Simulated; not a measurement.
# AlN with one O guest: a guest moving over a lattice plane, part 2 of 3

How does the energy of AlN with one O guest (13 atoms in the cell, cell charge −2) change over two coordinates at once? A grid of runs gives the map.

DFT LDA, scalar-relativistic, plane waves, PAW. The steps go on from the part before.

## Step 9: The run at (6/10, 9/10) of the map's two axes

input.yaml reads:

```yaml
crystal:
  lattice:
    - [-4.6329859423, -2.6748556809, 0.0]
    - [-4.6329859423, 2.6748556809, 0.0]
    - [-3.0886572949, 0.0, -4.9430255845]
  atoms:
    - { symbol: Al, position: [0.3338353479, 0.0005020146, 0.9984939562] }
    - { symbol: Al, position: [0.0005020146, 0.6671686813, 0.9984939562] }
    - { symbol: Al, position: [0.6671686813, 0.3338353479, 0.9984939562] }
    - { symbol: Al, position: [0.5005020146, 0.8338353479, 0.4984939562] }
    - { symbol: Al, position: [0.1671686813, 0.5005020146, 0.4984939562] }
    - { symbol: Al, position: [0.8338353479, 0.1671686813, 0.4984939562] }
    - { symbol: "N", position: [0.4611646521, 0.1278313187, 0.6165060438] }
    - { symbol: "N", position: [0.1278313187, 0.7944979854, 0.6165060438] }
    - { symbol: "N", position: [0.7944979854, 0.4611646521, 0.6165060438] }
    - { symbol: "N", position: [0.6278313187, 0.9611646521, 0.1165060438] }
    - { symbol: "N", position: [0.2944979854, 0.6278313187, 0.1165060438] }
    - { symbol: "N", position: [0.9611646521, 0.2944979854, 0.1165060438] }
    - { symbol: O, position: [0.2337775354, 0.1338353479, 1.3984939562] }
total_charge: -2
basis:
  ecutwfc: 420
kpoints:
  mp_grid: { grid: [6, 6, 4] }
hamiltonian:
  xc: lda
  pseudopotentials: { kind: paw, paw: { folder: soft_1 } }
scf:
  occupations: { method: gaussian, width: 0.05 }
output:
  forces: true
  stress: true
  eigenvalues: true
  write_density: true
  write_potential: true
  elf: true
  volumetric_format: npy
```

Run with:

```console
dft run input.yaml --threads 4 --pin off --max-ram 8192MiB --backend cpu --events-out ev --progress --plain --runs-dir out
```

Output, shortened:

```text
[...]
SCF converged after 10 iterations
Free energy (F): -5866.765432 eV
[...]
E sigma→0 (E₀):  -5866.765432 eV
Fermi energy:    11.578053 eV
[...]
--- Forces (eV/Å), atoms counted from 1 ---
  atom   1  Al    -0.97910297     0.27306652    -0.16270759
  atom   2  Al     0.48825329    -0.32757286     0.79986553
  atom   3  Al     0.43956010     0.09640316     0.02295500
  atom   4  Al    -0.24339476    -1.43477682    -0.71423453
  atom   5  Al     1.99691369    -1.38841725     0.00572578
  atom   6  Al    -2.07423978    -1.67936459     0.31459804
  atom   7  N     -4.24367385    -1.79936517    -2.70259204
  atom   8  N      6.80386545    -3.61688561    -5.03253151
[...]
--- Stress (GPa, compression-positive) ---
        3.299566       0.155103      -4.448344
        0.155103       7.463035       4.245261
       -4.448344       4.245260       8.234240
  P = ⅓ Tr σ = 6.3323 GPa (63.323 kbar)
--- Band table (eV; the first three rows and the last of 76) ---
[...]
```

Wall time 13 s (4 threads of Intel Xeon Platinum 8259CL at 2.50GHz (Skylake/Cascade Lake), shared host); peak memory 0.64 GiB.

## Step 10: Grid point (9/10, 3/10) of the map's two axes

Changes to input.yaml since step 9:

```diff
@@ -18,3 +18,3 @@
     - { symbol: "N", position: [0.9611646521, 0.2944979854, 0.1165060438] }
-    - { symbol: O, position: [0.2337775354, 0.1338353479, 1.3984939562] }
+    - { symbol: O, position: [0.5337775354, 0.1338353479, 0.7984939562] }
 total_charge: -2
```

Run with:

```console
dft run input.yaml --threads 4 --pin off --max-ram 8192MiB --backend cpu --events-out ev --progress --plain --runs-dir out
```

Output, shortened:

```text
Warning: <dir> the record states the generating functional pbe (its physics header spells it `PBE`), which answers neither for hamiltonian.xc's functional nor for the lda family's — results may be inconsistent (PPs are generated against a specific XC)
[...]
Warning: RAYON_NUM_THREADS=4 ignored (pool sized by the plan → 4); use --threads N
[...]
[... 3 set-up lines as earlier in the session ...]
[...]
  atom   2  Al    -0.04801023     0.27959851    -0.06366736
  atom   3  Al    -0.16217177    -0.20757087     0.13014615
  atom   4  Al     0.12786104     0.07830093     0.57054230
  atom   5  Al     0.87880820     0.08930785     0.62533610
  atom   6  Al    -2.30568549    -1.05063377     1.76529983
  atom   7  N      7.47440627     3.41741125     8.52955015
  atom   8  N      0.07393421    -0.24452506    -0.53655668
[...]
--- Stress (GPa, compression-positive) ---
       23.650003       9.299846      -7.918538
        9.299845      -5.194181       4.356483
       -7.918543       4.356482      50.469029
  P = ⅓ Tr σ = 22.9750 GPa (229.750 kbar)
--- Band table (eV; the first three rows and the last of 76) ---
[...]
```

It took 14 s on 4 threads of Intel Xeon Platinum 8259CL at 2.50GHz (Skylake/Cascade Lake), shared host; peak memory 0.64 GiB.

## Step 11: The run at (3/10, 1/10) of the map's two axes

Changes to input.yaml since step 10:

```diff
@@ -18,3 +18,3 @@
     - { symbol: "N", position: [0.9611646521, 0.2944979854, 0.1165060438] }
-    - { symbol: O, position: [0.5337775354, 0.1338353479, 0.7984939562] }
+    - { symbol: O, position: [0.4004442021, 0.6005020146, 0.5984939562] }
 total_charge: -2
```

Run with:

```console
dft run input.yaml --threads 4 --pin off --max-ram 8192MiB --backend cpu --events-out ev --progress --plain --runs-dir out
```

Output, shortened:

```text
[...]
SCF converged after 10 iterations
Free energy (F): -5858.179564 eV
[...]
E sigma→0 (E₀):  -5858.177314 eV
Entropy (-TS):   -0.004500 eV (-0.346 meV/atom)
Fermi energy:    13.266479 eV
[...]
--- Forces (eV/Å), atoms counted from 1 ---
  atom   1  Al     0.12416473     0.05717457     0.41148743
  atom   2  Al    -0.01909343     0.87912831    -0.86620012
  atom   3  Al    -0.02669220    -0.53898041     0.65390209
[...]
  atom   5  Al     2.17542407    -0.37214250     0.43708538
  atom   6  Al    -0.41410997    -0.33245004     0.51397456
  atom   7  N      1.18593450    -1.13100012    -0.35321839
  atom   8  N      4.23580453    10.99831531    -2.65170651
[...]
--- Stress (GPa, compression-positive) ---
       36.169028       4.010582     -14.449336
        4.010579      21.822912       1.270575
      -14.449338       1.270575       6.249427
  P = ⅓ Tr σ = 21.4138 GPa (214.138 kbar)
--- Band table (eV; the first three rows and the last of 76) ---
[...]
```

Wall time 13 s (4 threads of Intel Xeon Platinum 8259CL at 2.50GHz (Skylake/Cascade Lake), shared host); peak memory 0.64 GiB.

## Step 12: A run with other settings

Changes to input.yaml since step 11:

```diff
@@ -23,3 +23,3 @@
 kpoints:
-  mp_grid: { grid: [6, 6, 4] }
+  mp_grid: { grid: [1, 1, 1] }
 hamiltonian:
@@ -29,9 +29,6 @@
   occupations: { method: gaussian, width: 0.05 }
+  max_iter: 75
 output:
   forces: true
+  eigenvalues: true
   stress: true
-  eigenvalues: true
-  write_density: true
-  write_potential: true
-  elf: true
-  volumetric_format: npy
```

Run with:

```console
dft run input.yaml --threads 4 --pin off --max-ram 8192MiB --backend cpu --events-out ev --progress --plain --runs-dir out
```

Output, shortened:

```text
Warning: <dir> the record states the generating functional pbe (its physics header spells it `PBE`), which answers neither for hamiltonian.xc's functional nor for the lda family's — results may be inconsistent (PPs are generated against a specific XC)
[...]
Warning: RAYON_NUM_THREADS=4 ignored (pool sized by the plan → 4); use --threads N
[...]
[... 3 set-up lines as earlier in the session ...]
[...]
  atom   2  Al    -0.00057698     0.48413277    -1.62855751
  atom   3  Al    -0.05615011    -0.05771453     0.36662528
  atom   4  Al   -20.52018405     3.68319161     8.24521908
  atom   5  Al     1.61211904    -0.24311567     1.23313047
  atom   6  Al    -0.53616780    -0.16166517     1.27056766
  atom   7  N      1.16333071    -1.26246217    -0.74460674
  atom   8  N      3.01348931    10.15225985    -2.26708514
[...]
--- Stress (GPa, compression-positive) ---
       51.432269       1.358458     -13.203806
        1.358458      31.834915       1.537340
      -13.203804       1.537338      15.314822
  P = ⅓ Tr σ = 32.8607 GPa (328.607 kbar)
--- Band table (eV) ---
[...]
```

Wall time 0.62 s (4 threads of Intel Xeon Platinum 8259CL at 2.50GHz (Skylake/Cascade Lake), shared host); peak memory 0.34 GiB.

## Step 13: A look at that input

The program finished normally, with warnings (pseudo functional mismatch). Its log warns: «<dir> the record states the generating functional pbe (its physics header spells it `PBE`) ...»

Look at the input: kpoints.mp_grid.grid is [1, 1, 1]. The zone is sampled at a single point, which suits only large cells or molecules.

The way back: set kpoints.mp_grid.grid to [6, 6, 4].

| run | ending | energy change | pressure (GPa) | gap (eV) | force (eV/Å) | cycles | time |
| --- | --- | --- | --- | --- | --- | --- | --- |
| step 11 | converged | 0 | 21.4 | 0.00 | 23.08 | 10 | 13 s |
| altered | converged | +27.8 meV/atom | 32.9 | 1.06 | 22.42 | 10 | 0.62 s |

Changing the k-point mesh moves the energy by +27.8 meV/atom, and the pressure goes from 21.4 to 32.9 GPa, a gap of 1.06 eV opens on the mesh and the largest force goes from 23.08 to 22.42 eV/Å. Sampling errors of the energy have no fixed sign. A gap read on a mesh depends on which points the mesh holds, and a coarse mesh shifts the density too.

## Step 14: The map

78 points were computed, and 22 have no value (skipped by design, atoms too close, or no result). Energies in eV, from the lowest computed point:

| place of O13 along a2 ↓, place of O13 along a1 → | 0/10 | 1/10 | 2/10 | 3/10 | 4/10 | 5/10 | 6/10 | 7/10 | 8/10 | 9/10 |
| --- | --- | --- | --- | --- | --- | --- | --- | --- | --- | --- |
| 9/10 | – | – | 15.2 | 5.9 | 1.3 | 0.0 | 1.3 | 5.9 | 15.2 | – |
| 8/10 | 10.7 | 9.6 | 7.3 | 4.2 | 1.8 | 1.0 | 1.8 | 4.2 | 7.3 | 9.6 |
| 7/10 | 17.4 | 14.4 | 9.5 | 7.0 | 5.3 | 4.1 | 5.3 | 7.0 | 9.5 | 14.4 |
| 6/10 | – | – | 19.1 | 9.8 | 6.5 | 5.0 | 6.5 | 9.8 | 19.1 | – |
| 5/10 | – | – | – | 10.7 | 4.3 | 2.3 | 4.3 | 10.7 | – | – |
| 4/10 | – | – | 15.2 | 5.9 | 1.3 | 0.0 | 1.3 | 5.9 | 15.2 | – |
| 3/10 | 10.7 | 9.6 | 7.3 | 4.2 | 1.8 | 1.0 | 1.8 | 4.2 | 7.3 | 9.6 |
| 2/10 | 17.5 | 14.4 | 9.5 | 7.0 | 5.3 | 4.1 | 5.3 | 7.0 | 9.5 | 14.4 |
| 1/10 | – | – | 19.1 | 9.8 | 6.5 | 5.0 | 6.5 | 9.8 | 19.1 | – |
| 0/10 | – | – | – | 10.7 | 4.3 | 2.3 | 4.3 | 10.6 | – | – |

Geometry at the lowest point:

```xyz
13
Lattice="-4.633 -2.675 0.000 -4.633 2.675 0.000 -3.089 0.000 -4.943" Properties=species:S:1:pos:R:3 pbc="T T T"
Al   -4.633   -0.892   -4.936
Al   -6.177    1.783   -4.936
Al   -7.722   -0.892   -4.936
Al   -7.722    0.892   -2.464
Al   -4.633    0.892   -2.464
Al   -6.177   -1.783   -2.464
N    -4.633   -0.892   -3.047
N    -6.177    1.783   -3.047
N    -7.722   -0.892   -3.047
N    -7.722    0.892   -0.576
N    -4.633    0.892   -0.576
N    -6.177   -1.783   -0.576
O    -6.177    0.000   -4.441
```

On the same grid, largest force on an atom (eV/Å):

```tsv
place of O13 along a2 ↓, place of O13 along a1 →	0/10	1/10	2/10	3/10	4/10	5/10	6/10	7/10	8/10	9/10
9/10	–	–	63.7	27.2	9.6	5.9	9.6	27.2	63.8	–
8/10	28.3	23.2	13.5	13.2	10.8	6.6	10.8	13.4	13.5	23.1
7/10	61.4	46.2	22.1	10.1	13.3	10.1	13.3	9.9	21.9	46.0
6/10	–	–	63.5	23.1	13.3	11.5	13.3	23.1	63.4	–
5/10	–	–	–	38.2	15.1	9.3	15.1	38.1	–	–
4/10	–	–	63.8	27.3	9.6	5.9	9.6	27.2	63.9	–
3/10	28.4	23.2	13.6	13.1	10.8	6.6	10.8	13.4	13.5	23.2
2/10	61.6	46.3	22.2	10.0	13.3	10.1	13.3	9.9	22.0	46.1
1/10	–	–	63.3	23.1	13.3	11.5	13.4	23.0	63.2	–
0/10	–	–	–	38.1	15.1	9.3	15.1	38.0	–	–
```

[end of part 2 of 3]
